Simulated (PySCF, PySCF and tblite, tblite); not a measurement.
# BrCH2CH2CH2F (C3H6BrF): conformers and averaged spectra, part 2 of 2

PySCF and tblite. Atoms count from 0.

## Step 12: Shieldings, conformer 3: B97-2/pcSseg-2

What the job is given:

```
{"job": {"xc": "B97-2", "basis": "pcSseg-2", "kind": "nmr", "pop": false}, "charge": 0, "multiplicity": 1}
F      2.405643    -0.083838    -0.410416
C      1.222698     0.370169     0.114544
C      0.084726    -0.506258    -0.361193
C     -1.260263    -0.151432     0.228943
Br    -1.873220     1.626095    -0.292009
H      1.294635     0.350566     1.217123
H      1.070244     1.415658    -0.200630
H      0.038750    -0.476250    -1.461484
H      0.308865    -1.550146    -0.079435
H     -2.041922    -0.842256    -0.109139
H     -1.244732    -0.149637     1.327732
```

The program printed:

```text
coarse grid: 43008 points
cycle   1  E = -2792.6192991035  dE = -9.284e-01  |g| = 9.462e-01  |ddm| = 2.216e+00
cycle   2  E = -2792.5887886708  dE =  3.051e-02  |g| = 8.278e-01  |ddm| = 8.796e-01
cycle   3  E = -2792.6590764140  dE = -7.029e-02  |g| = 2.669e-01  |ddm| = 6.928e-01
cycle   4  E = -2792.6690013287  dE = -9.925e-03  |g| = 5.368e-02  |ddm| = 1.540e-01
cycle   5  E = -2792.6692885728  dE = -2.872e-04  |g| = 1.152e-02  |ddm| = 2.993e-02
cycle   6  E = -2792.6693179699  dE = -2.940e-05  |g| = 2.834e-03  |ddm| = 1.165e-02
cycle   7  E = -2792.6693198901  dE = -1.920e-06  |g| = 1.133e-03  |ddm| = 3.004e-03
final grid: 90536 points
cycle   8  E = -2792.6693438142  dE =  2.521e-07  |g| = 1.608e-03  |ddm| = 5.027e-03
cycle   9  E = -2792.6693430201  dE =  7.941e-07  |g| = 2.399e-03  |ddm| = 2.585e-03
cycle  10  E = -2792.6693444498  dE = -1.430e-06  |g| = 1.630e-04  |ddm| = 1.610e-03
cycle  11  E = -2792.6693444549  dE = -5.089e-09  |g| = 1.263e-05  |ddm| = 1.167e-04
cycle  12  E = -2792.6693444549  dE = -3.547e-11  |g| = 7.908e-06  |ddm| = 1.830e-05
converged SCF energy = -2792.6693444549

GIAO shielding tensors (ppm)
atom      isotropic    diamagn.    paramagn.     s11        s22        s33       span
  0 F      420.182     464.564     -44.383    388.741    415.992    455.811     67.070
  1 C       97.726     237.832    -140.106     58.303     75.077    159.797    101.493
  2 C      146.820     243.208     -96.388    133.400    142.344    164.716     31.316
  3 C      142.686     239.249     -96.563    110.570    145.492    171.996     61.426
  4 Br    2332.297    3124.827    -792.530   1858.710   2142.292   2995.889   1137.180
  5 H       27.172      29.320      -2.147     22.889     29.069     29.559      6.670
  6 H       26.502      29.129      -2.627     21.075     26.640     31.792     10.718
  7 H       29.240      29.799      -0.559     25.659     28.798     33.263      7.604
  8 H       29.292      29.836      -0.544     24.912     27.639     35.325     10.413
  9 H       27.760      27.623       0.137     20.606     27.274     35.399     14.793
 10 H       28.114      29.003      -0.889     21.676     27.236     35.429     13.753
```

It took 37 s on 1 thread of Arm Neoverse V1, shared host; peak memory 1.2 GiB.

In short: HOMO -7.81 eV, LUMO -0.26 eV; dipole 1.93 D.

## Step 13: Single-point energy, conformer 3: PBE0/def2-TZVP

The job, as its differences from that of step 12:

```diff
@@ -1,2 +1,2 @@
-{"job": {"xc": "B97-2", "basis": "pcSseg-2", "kind": "nmr", "pop": false}, "charge": 0, "multiplicity": 1}
+{"job": {"xc": "PBE0", "basis": "def2-TZVP", "kind": "sp"}, "charge": 0, "multiplicity": 1}
 F      2.405643    -0.083838    -0.410416
```

The program printed:

```text
coarse grid: 43008 points
cycle   1  E = -2791.4380980046  dE = -7.009e-01  |g| = 5.178e-01  |ddm| = 2.408e+00
cycle   2  E = -2791.4144153856  dE =  2.368e-02  |g| = 6.607e-01  |ddm| = 1.042e+00
cycle   3  E = -2791.4763511127  dE = -6.194e-02  |g| = 9.341e-02  |ddm| = 6.982e-01
cycle   4  E = -2791.4774667995  dE = -1.116e-03  |g| = 2.185e-02  |ddm| = 6.650e-02
cycle   5  E = -2791.4775516614  dE = -8.486e-05  |g| = 8.242e-03  |ddm| = 2.121e-02
cycle   6  E = -2791.4775686423  dE = -1.698e-05  |g| = 1.767e-03  |ddm| = 8.170e-03
cycle   7  E = -2791.4775694050  dE = -7.627e-07  |g| = 5.545e-04  |ddm| = 1.739e-03
final grid: 90536 points
cycle   8  E = -2791.4775915755  dE =  1.251e-08  |g| = 7.570e-04  |ddm| = 4.691e-03
cycle   9  E = -2791.4775914281  dE =  1.474e-07  |g| = 1.082e-03  |ddm| = 1.198e-03
cycle  10  E = -2791.4775917108  dE = -2.827e-07  |g| = 6.541e-05  |ddm| = 7.400e-04
cycle  11  E = -2791.4775917119  dE = -1.106e-09  |g| = 7.049e-06  |ddm| = 5.381e-05
cycle  12  E = -2791.4775917119  dE =  5.002e-12  |g| = 4.433e-06  |ddm| = 1.428e-05
converged SCF energy = -2791.4775917119
```

Run time: 9.4 s. Hardware: 1 thread of Arm Neoverse V1, shared host; peak memory 0.85 GiB.

Key values: HOMO -8.05 eV, LUMO -0.09 eV; dipole 1.91 D.

## Step 14: Shieldings, conformer 4: B97-2/pcSseg-2

What the job is given:

```
{"job": {"xc": "B97-2", "basis": "pcSseg-2", "kind": "nmr", "pop": false}, "charge": 0, "multiplicity": 1}
F     -2.345463    -0.636544     0.405056
C     -1.310637    -0.013570    -0.240065
C     -0.001938    -0.335415     0.452755
C      1.168011     0.334813    -0.232133
Br     2.850706    -0.055688     0.653763
H     -1.295403    -0.354626    -1.290874
H     -1.500151     1.074643    -0.238741
H     -0.062460    -0.009541     1.503095
H      0.140390    -1.427590     0.463061
H      1.287892    -0.003396    -1.270604
H      1.074478     1.429588    -0.231279
```

The program printed:

```text
coarse grid: 43008 points
cycle   1  E = -2792.6181903786  dE = -9.230e-01  |g| = 9.483e-01  |ddm| = 2.221e+00
cycle   2  E = -2792.5859006812  dE =  3.229e-02  |g| = 8.363e-01  |ddm| = 9.314e-01
cycle   3  E = -2792.6584515357  dE = -7.255e-02  |g| = 2.680e-01  |ddm| = 7.189e-01
cycle   4  E = -2792.6684211921  dE = -9.970e-03  |g| = 5.444e-02  |ddm| = 1.540e-01
cycle   5  E = -2792.6687010403  dE = -2.798e-04  |g| = 1.189e-02  |ddm| = 2.892e-02
cycle   6  E = -2792.6687320300  dE = -3.099e-05  |g| = 2.899e-03  |ddm| = 1.194e-02
cycle   7  E = -2792.6687340168  dE = -1.987e-06  |g| = 1.137e-03  |ddm| = 3.039e-03
final grid: 90536 points
cycle   8  E = -2792.6687349927  dE =  2.639e-07  |g| = 1.591e-03  |ddm| = 2.720e-03
cycle   9  E = -2792.6687342559  dE =  7.368e-07  |g| = 2.336e-03  |ddm| = 2.545e-03
cycle  10  E = -2792.6687356087  dE = -1.353e-06  |g| = 1.743e-04  |ddm| = 1.586e-03
cycle  11  E = -2792.6687356143  dE = -5.613e-09  |g| = 1.362e-05  |ddm| = 1.176e-04
cycle  12  E = -2792.6687356144  dE = -3.183e-11  |g| = 7.096e-06  |ddm| = 1.524e-05
converged SCF energy = -2792.6687356144

GIAO shielding tensors (ppm)
atom      isotropic    diamagn.    paramagn.     s11        s22        s33       span
  0 F      413.073     464.174     -51.100    386.233    398.906    454.081     67.848
  1 C       99.001     237.506    -138.506     60.680     79.030    157.292     96.613
  2 C      143.896     242.835     -98.939    115.428    143.648    172.611     57.183
  3 C      145.439     240.666     -95.227    116.765    146.903    172.649     55.884
  4 Br    2295.397    3123.547    -828.150   1819.836   2037.298   3029.056   1209.220
  5 H       27.217      29.400      -2.184     22.944     29.135     29.571      6.627
  6 H       27.219      29.415      -2.197     22.951     29.134     29.570      6.619
  7 H       29.183      29.883      -0.700     24.738     30.137     32.674      7.936
  8 H       29.176      29.869      -0.693     24.764     30.076     32.689      7.925
  9 H       28.309      29.207      -0.898     21.253     28.417     35.257     14.004
 10 H       28.312      29.229      -0.917     21.242     28.435     35.260     14.017
```

It took 36 s on 1 thread of Arm Neoverse V1, shared host; peak memory 1.2 GiB.

This run: HOMO -7.81 eV, LUMO -0.37 eV; dipole 1.82 D.

## Step 15: Single-point energy, conformer 4: PBE0/def2-TZVP

The job, as its differences from that of step 14:

```diff
@@ -1,2 +1,2 @@
-{"job": {"xc": "B97-2", "basis": "pcSseg-2", "kind": "nmr", "pop": false}, "charge": 0, "multiplicity": 1}
+{"job": {"xc": "PBE0", "basis": "def2-TZVP", "kind": "sp"}, "charge": 0, "multiplicity": 1}
 F     -2.345463    -0.636544     0.405056
```

The program printed:

```text
coarse grid: 43008 points
cycle   1  E = -2791.4366911418  dE = -6.955e-01  |g| = 5.207e-01  |ddm| = 2.412e+00
cycle   2  E = -2791.4114378218  dE =  2.525e-02  |g| = 6.693e-01  |ddm| = 1.068e+00
cycle   3  E = -2791.4754689756  dE = -6.403e-02  |g| = 9.356e-02  |ddm| = 6.918e-01
cycle   4  E = -2791.4765529917  dE = -1.084e-03  |g| = 2.210e-02  |ddm| = 6.181e-02
cycle   5  E = -2791.4766382177  dE = -8.523e-05  |g| = 8.340e-03  |ddm| = 2.088e-02
cycle   6  E = -2791.4766556920  dE = -1.747e-05  |g| = 1.865e-03  |ddm| = 7.895e-03
cycle   7  E = -2791.4766565417  dE = -8.497e-07  |g| = 4.885e-04  |ddm| = 1.674e-03
final grid: 90536 points
cycle   8  E = -2791.4766714304  dE =  1.378e-08  |g| = 6.594e-04  |ddm| = 2.383e-03
cycle   9  E = -2791.4766713257  dE =  1.047e-07  |g| = 9.272e-04  |ddm| = 1.019e-03
cycle  10  E = -2791.4766715323  dE = -2.066e-07  |g| = 5.981e-05  |ddm| = 6.244e-04
cycle  11  E = -2791.4766715332  dE = -9.186e-10  |g| = 6.259e-06  |ddm| = 4.699e-05
converged SCF energy = -2791.4766715332
```

Wall time 8.2 s (1 thread of Arm Neoverse V1, shared host); peak memory 0.84 GiB.

This run: HOMO -8.05 eV, LUMO -0.21 eV; dipole 1.79 D.

## Step 16: Averages: properties at B97-2/pcSseg-2

What the job is given:

```
{"job": {"study": "conf", "smiles": "FCCCBr", "search": {"seed": 604, "n_embed": 90, "ff_keep": 18, "window": 3.0, "nmax": 8, "temps": [150, 200, 250, 298.15, 400], "t_ref": 298.15, "order": 0.002, "geom": true}, "level": {"nmr": {"xc": "B97-2", "basis": "pcSseg-2"}, "sp": {"xc": "PBE0", "basis": "def2-TZVP"}}, "kind": "conf"}, "charge": 0, "multiplicity": 1}
F     -1.572925     0.075245     1.240740
C     -1.110669     0.654497     0.080895
C     -0.120317    -0.268681    -0.588588
C      1.093143    -0.581904     0.259541
Br     2.229178     0.978643     0.537890
H     -1.970453     0.849220    -0.581996
H     -0.636414     1.617237     0.338632
H     -0.626402    -1.224796    -0.810250
H      0.186931     0.164552    -1.553950
H      0.797895    -0.923741     1.259755
H      1.735455    -1.337602    -0.208632
```

The program printed:

```text
conformer  sym    E(xTB)   E(DFT)   G(298.15 K)  weight  dipole/D
    1     C1      0.000    0.000    0.000   0.6204    2.166
    2     C1      0.154    0.775    0.595   0.2271    2.104
    3     C1      0.403    1.104    0.933   0.1284    1.907
    4     Cs      1.240    1.890    1.928   0.0240    1.790

mean shielding (ppm) by class
class atoms           150 K      200 K      250 K   298.15 K      400 K
  0 F  0            422.848     422.35    421.902    421.543    420.986
  1 C  1             101.56    101.183    100.852    100.597    100.225
  2 C  2            145.275    145.166    145.087    145.034    144.965
  3 C  3            141.889    141.951     142.02    142.084    142.202
  4 Br 4           2366.852   2361.384   2356.585   2352.847   2347.256
  5 H  5,6           26.755     26.779       26.8     26.817     26.843
  6 H  7,8           29.436     29.422     29.409     29.399     29.382
  7 H  9,10          27.747      27.77     27.793     27.811      27.84
```

Wall time 3 min (1 thread of Arm Neoverse V1, shared host). This counts the runs that the step sums up.

The search (ETKDG and KDG, MMFF94s, GFN2-xTB) embedded 90 structures, kept 5 distinct ones after the force field and 5 after xTB; 4 were carried on (window 3.0 kcal/mol at the search's own energies). Energies: PBE0/def2-TZVP with D3(BJ).

The conformers at 298 K:

```
no.  group  mirror pair  ΔE xTB  ΔE DFT    ΔG  weight (%)  μ (D)  F0–C1–C2–C3 (°)  C1–C2–C3–Br4 (°)      A, B, C (GHz)
  1     C1          yes    0.00    0.00  0.00        62.0   2.17              -60               -67   7.16, 1.36, 1.29
  2     C1          yes    0.15    0.78  0.59        22.7   2.10               60              -179  13.13, 1.00, 0.97
  3     C1          yes    0.40    1.10  0.93        12.8   1.91              176                64   8.84, 1.16, 1.07
  4     Cs           no    1.24    1.89  1.93         2.4   1.79              180               180  17.98, 0.88, 0.85
```

Energies in kcal/mol. ΔG holds xTB vibrations and rotation, symmetry numbers and mirror pairs.

Weights (%) by temperature:

```
no.  150 K  200 K  250 K  298 K  400 K
  1   87.9   77.8   68.9   62.0   52.0
  2    8.8   14.9   19.6   22.7   26.6
  3    3.1    6.6   10.1   12.8   17.0
  4    0.2    0.6    1.5    2.4    4.5
```

How the weights hang on the way they are made:

```
                                  scheme    1   2    3   4  mean μ (D)
                         DFT free energy   62  23   13   2        2.11
            DFT energy, symmetry counted   69  19   11   1        2.12
                        DFT energy alone   68  18   11   3        2.12
            xTB energy, symmetry counted   43  33   22   3        2.08
                         xTB free energy   35  37   24   4        2.07
                   lowest conformer only  100   0    0   0        2.17
                           equal weights   25  25   25  25        1.99
conformers found from three starts alone    0   0  100   0        1.91
```

Shifts against references run at the same level ($^{79}$Br HBr 2572, $^{1}$H TMS 31.36, $^{19}$F CFCl3 177.4, $^{13}$C TMS 183.5 ppm of shielding), by class of atoms, at 298 K:

```
  atoms                          environment   no. 1   no. 2   no. 3  average  measured
     C1                  sp3 CH2 bonded to F    81.5    84.9    85.7     82.9         –
     C3                 sp3 CH2 bonded to Br    41.6    41.4    40.8     41.4         –
     C2                              sp3 CH2    38.0    40.5    36.6     38.4         –
 H5, H6   hydrogen on an sp3 CH2 bonded to F    4.63    4.35    4.52     4.54         –
H9, H10  hydrogen on an sp3 CH2 bonded to Br    3.64    3.42    3.42     3.55         –
 H7, H8               hydrogen on an sp3 CH2    1.91    2.01    2.09     1.96         –
     F0            fluorine on an sp3 carbon  -246.0  -240.6  -242.8   -244.1    -228.8
    Br4                  bromine bonded to C     199     258     240      219         –
```

Measured: G. Saielli, R. Bini, A. Bagno, Computational 19F NMR. 2. Organic compounds, RSC Adv. 2014, ESI (exp. from Berger-Braun-Kalinowski 1994 and Everett 1995).

Effective distances for nuclear Overhauser effects, ⟨r⁻⁶⟩^(−1/6) as a mean over all pairs of two classes, so longer than the nearest pair where a class holds remote atoms (Å): H5···H7 2.59; H7···H9 2.61; H5···H9 3.28.

## Step 17: Summary of results

What follows sums up all 2 parts.

| quantity | value |
| --- | --- |
| conformers | 4; the first in weight is no. 1 (C1), 62 % at 298 K |
| root-mean-square dipole | 2.11 D |
| averaged $^{13}$C shifts (B97-2/pcSseg-2) | 82.9, 41.4, 38.4 ppm |
| averaged $^{1}$H shifts (B97-2/pcSseg-2) | 4.54, 3.55, 1.96 ppm |
| averaged $^{19}$F shifts (B97-2/pcSseg-2) | -244.1 ppm |

In words: At 298 K conformer 1 holds 62 % of the ensemble (88 % at 150 K, 52 % at 400 K). Among conformers over 5 %, C1 differs by 4.3 ppm, while the average moves by 1.3 ppm from 150 to 400 K. Against 1 measured $^{19}$F shift the average misses by 15.3 ppm, the leading conformer alone by 17.2 ppm. Spin-orbit coupling is left out, which matters for shifts of atoms bonded to Br. Vibration and solvent are missing from the shifts, so part of that gap is not the functional's. Spin-orbit coupling is left out, which matters at and beside the heavy atoms.
